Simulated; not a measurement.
# GeP₂H+ (quintet): one geometry, many settings

Aim: run GeP₂H+ (quintet) at one geometry under a spread of methods and options, and see what each costs and gives.

Method: the settings change from run to run; program: unnamed code, Gaussian basis.

28 further runs of the same task are left out: 5 for a known fault of the program, 12 that didn't finish, 11 set aside as unsound or not needed. Runs told in other sessions of the task aren't counted.

## Step 1: The geometry

The geometry is a PBE0/def2-TZVP stationary point (not a proven minimum) of the parent state, kept for this charge and spin. No spin-orbit coupling is included. The filled d shell of Ge may be among the frozen orbitals whatever the setting's name suggests.

4 atoms, charge 1, spin multiplicity 5.

Atoms are counted from 1 here; the program's logs count them from 0.

Bond lengths: Ge1–P2 2.289 Å, P2–P3 2.054 Å, P3–H4 1.427 Å. Angles: Ge1–P2–P3 112.1°, P2–P3–H4 94.2°.

## Step 2: CCSD on ROHF/cc-pVDZ

in.yaml

```yaml
crystal:
  periodic: [false, false, false]
  atoms:
    - {symbol: Ge, position_ang: [0.000000, -0.153216, 1.323318]}
    - {symbol: P, position_ang: [0.000000, 0.855685, -0.731683]}
    - {symbol: P, position_ang: [0.000000, -0.512012, -2.264712]}
    - {symbol: H, position_ang: [0.000000, 0.480978, -3.290095]}
basis:
  gaussian: {orbitals: cc-pVDZ}
total_charge: 1
magnetization: {spin_polarized: false, initial_magnetization: 4}
correlation: {method: ccsd, electrons: outside_noble_gas, diis_vectors: 4}
scf: {lower_state_search: off}
```

The run is started by

```sh
$ dft run in.yaml --threads 1 --pin off --events-out ev --progress --plain --max-ram 2393MiB
```

Log, shortened:

```text
Functional definition: HF
  name "HF"
  cite "Fock, Z. Phys. 61, 126 (1930) doi:10.1007/BF01340294"
  parent pbe
[...]
758 factors; integrals over basis functions are off by at most 1.2e-3 eV
[...]
mean field -75022.47307852 eV, -2757.0250335771 hartree, gradient 2.3e-6 eV, S^2 6.000000; 0 other end points of the search recorded, 0 dependent functions left out
24 core orbitals not correlated: weight in the atoms' cores, before any rotation towards them, 1.000 or more for the frozen orbitals, at most 0.000 for the correlated occupied ones
reference -75022.47307852 eV, -2757.0250335771 hartree; 9, 5 occupied and 35, 39 virtual orbitals, 758 factors
second order -6.25376266 eV of doubles, -0.16898053 eV of singles
cycle   1  -7.28052800 eV  change   -8.5e-1 eV  update   9.5e-2
[...]
cycle  15  -7.69973449 eV  change    1.2e-5 eV  update   1.5e-5
Total energy: -75030.17281302 eV, -2757.3079936006 hartree
Checks for a lower state left out: stability, starts, cluster_reference, orbital_swaps, neighbouring_geometries, increment
```

Wall time 3.9 s (1 thread of Arm Neoverse V1, shared host).

From the report: correlation -7.6997 eV; T1 0.035; largest double amplitude 0.06.

## Step 3: MP2 on ROHF/6-31G*

Edit in.yaml of step 2 so:

```diff
@@ -8,6 +8,6 @@
 basis:
-  gaussian: {orbitals: cc-pVDZ}
+  gaussian: {orbitals: "6-31G*"}
 total_charge: 1
 magnetization: {spin_polarized: false, initial_magnetization: 4}
-correlation: {method: ccsd, electrons: outside_noble_gas, diis_vectors: 4}
-scf: {lower_state_search: off}
+correlation: {method: mp2, electrons: outside_noble_gas}
+accuracy: high
```

Same command.

Log, shortened:

```text
Functional definition: HF
  name "HF"
  cite "Fock, Z. Phys. 61, 126 (1930) doi:10.1007/BF01340294"
  parent pbe
[...]
1349 factors; integrals over basis functions are off by at most 4.8e-9 eV
[...]
mean field -75014.45632453 eV, -2756.7304233018 hartree, gradient 6.5e-9 eV, S^2 6.000000; 14 other end points of the search recorded, 0 dependent functions left out
[...]
24 core orbitals not correlated: weight in the atoms' cores, before any rotation towards them, 1.000 or more for the frozen orbitals, at most 0.000 for the correlated occupied ones
reference -75014.45632453 eV, -2756.7304233018 hartree; 9, 5 occupied and 42, 46 virtual orbitals, 1349 factors
second order -5.76141597 eV of doubles, -0.16758504 eV of singles
Total energy: -75020.38532554 eV, -2756.9483100701 hartree
```

Wall time 32 s (1 thread of Arm Neoverse V1, shared host); peak memory 0.33 GiB.

## Step 4: BCCD on UHF/6-31G

Edit in.yaml of step 3 so:

```diff
@@ -8,6 +8,6 @@
 basis:
-  gaussian: {orbitals: "6-31G*"}
+  gaussian: {orbitals: 6-31G}
 total_charge: 1
-magnetization: {spin_polarized: false, initial_magnetization: 4}
-correlation: {method: mp2, electrons: outside_noble_gas}
-accuracy: high
+magnetization: {spin_polarized: true, initial_magnetization: 4}
+hamiltonian: {pseudopotentials: {relativity: scalar}}
+correlation: {method: bccd, electrons: valence}
```

Same command.

Log, shortened:

```text
Functional definition: HF
  name "HF"
  cite "Fock, Z. Phys. 61, 126 (1930) doi:10.1007/BF01340294"
  parent pbe
[...]
571 factors; integrals over basis functions are off by at most 2.5e-4 eV
[...]
mean field -75523.89965475 eV, -2775.4521203744 hartree, gradient 2.8e-6 eV, S^2 6.009486; 22 other end points of the search recorded, 0 dependent functions left out
determinant -75523.89965475 eV, -2775.4521203744 hartree, with singles and doubles -75531.33895682 eV, -2775.7255096829 hartree
determinant -75523.58719111 eV, -2775.4406375473 hartree, with singles and doubles -75530.87652668 eV, -2775.7085156884 hartree
determinant -75523.24773079 eV, -2775.4281626104 hartree, with singles and doubles -75531.22629717 eV, -2775.7213695170 hartree
determinant -75522.49157792 eV, -2775.4003745053 hartree, with singles and doubles -75530.13414841 eV, -2775.6812337902 hartree
[...]
determinant -75523.89965475 eV, -2775.4521203744 hartree, with singles and doubles -75531.33736016 eV, -2775.7254510066 hartree
determinant -75523.58719111 eV, -2775.4406375473 hartree, with singles and doubles -75530.87642020 eV, -2775.7085117754 hartree
determinant -75523.24773079 eV, -2775.4281626104 hartree, with singles and doubles -75531.22993371 eV, -2775.7215031574 hartree
determinant -75522.36602627 eV, -2775.3957605671 hartree, with singles and doubles -75531.15471683 eV, -2775.7187389880 hartree
19 core orbitals not correlated: weight in the atoms' cores, before any rotation towards them, 1.000 or more for the frozen orbitals, at most 0.000 for the correlated occupied ones
reference -75523.89965475 eV, -2775.4521203744 hartree; 14, 10 occupied and 24, 28 virtual orbitals, 571 factors
second order -6.90945176 eV of doubles, -0.00000000 eV of singles
cycle   1  -7.42613308 eV  change    1.2e-2 eV  update   1.3e-2
[...]
cycle  10  -7.41757398 eV  change    7.4e-6 eV  update   2.5e-5
Total energy: -75531.31722873 eV, -2775.7247111903 hartree
Relativity: scalar
```

It took 39 s on 1 thread of Arm Neoverse V1, shared host.

From the report: ⟨S²⟩ of the determinant 6.009 (pure quintet: 6.00); correlation -7.4176 eV; largest double amplitude 0.06.

## Step 5: BCCD on ROHF/cc-pVDZ

in.yaml

```yaml
crystal:
  periodic: [false, false, false]
  atoms:
    - {symbol: Ge, position_ang: [0.000000, -0.153216, 1.323318]}
    - {symbol: P, position_ang: [0.000000, 0.855685, -0.731683]}
    - {symbol: P, position_ang: [0.000000, -0.512012, -2.264712]}
    - {symbol: H, position_ang: [0.000000, 0.480978, -3.290095]}
basis:
  gaussian: {orbitals: cc-pVDZ}
total_charge: 1
magnetization: {spin_polarized: false, initial_magnetization: 4}
correlation: {method: bccd, electrons: outside_noble_gas}
accuracy: high
```

Same command.

Log, shortened:

```text
Functional definition: HF
  name "HF"
  cite "Fock, Z. Phys. 61, 126 (1930) doi:10.1007/BF01340294"
  parent pbe
[...]
1411 factors; integrals over basis functions are off by at most 4.4e-9 eV
[...]
mean field -75022.47324075 eV, -2757.0250395389 hartree, gradient 2.2e-8 eV, S^2 6.000000; 19 other end points of the search recorded, 0 dependent functions left out
[...]
determinant -75022.47324075 eV, -2757.0250395389 hartree, with singles and doubles -75030.17096692 eV, -2757.3079257577 hartree
determinant -75021.99057525 eV, -2757.0073019089 hartree, with singles and doubles -75029.63089491 eV, -2757.2880784775 hartree
determinant -75021.57227173 eV, -2756.9919295379 hartree, with singles and doubles -75029.76174228 eV, -2757.2928870296 hartree
determinant -75020.73446184 eV, -2756.9611405924 hartree, with singles and doubles -75028.72401923 eV, -2757.2547514110 hartree
[...]
determinant -75019.56961149 eV, -2756.9183331316 hartree, with singles and doubles -75027.65426304 eV, -2757.2154385962 hartree
determinant -75022.47324075 eV, -2757.0250395389 hartree, with singles and doubles -75030.17297880 eV, -2757.3079996931 hartree
determinant -75021.99057525 eV, -2757.0073019089 hartree, with singles and doubles -75029.63204119 eV, -2757.2881206027 hartree
determinant -75021.57227173 eV, -2756.9919295379 hartree, with singles and doubles -75029.77198162 eV, -2757.2932633186 hartree
24 core orbitals not correlated: weight in the atoms' cores, before any rotation towards them, 1.000 or more for the frozen orbitals, at most 0.000 for the correlated occupied ones
reference -75022.47324075 eV, -2757.0250395389 hartree; 9, 5 occupied and 35, 39 virtual orbitals, 1411 factors
second order -6.25377774 eV of doubles, -0.16897984 eV of singles
cycle   1  -7.69455143 eV  change    5.2e-3 eV  update   1.4e-2
[...]
cycle  29  -7.68641150 eV  change  -8.6e-10 eV  update   1.3e-9
Total energy: -75030.15965225 eV, -2757.3075099514 hartree
```

Run time: 66 s. Hardware: 1 thread of Arm Neoverse V1, shared host; peak memory 0.32 GiB.

From the report: correlation -7.6864 eV; largest double amplitude 0.07.

## Step 6: The runs in one table

```tsv
level	correlated	functions	energy (eV)	time
CCSD on ROHF/cc-pVDZ	outside noble gas	68	-75030.1728	3.9 s
MP2 on ROHF/6-31G*	outside noble gas	75	-75020.3853	32 s
BCCD on UHF/6-31G (relativity set)	valence	57	-75531.3172	39 s
BCCD on ROHF/cc-pVDZ	outside noble gas	68	-75030.1597	66 s
```

## Step 7: Results

| quantity | value |
| --- | --- |
| runs | 4 |
| quickest | CCSD on ROHF/cc-pVDZ, 3.9 s |
| slowest | BCCD on ROHF/cc-pVDZ, 66 s |

Total energies in different bases, with other cores or another treatment of relativity can't be set against each other. «valence» and «outside noble gas» are the program's key words; the logs give how many orbitals each freezes, and for Ga to Kr the 3d shell needn't follow the word's plain sense. BCCD on ROHF/cc-pVDZ took 17 times as long as CCSD on ROHF/cc-pVDZ; the jobs differ in more than the method.
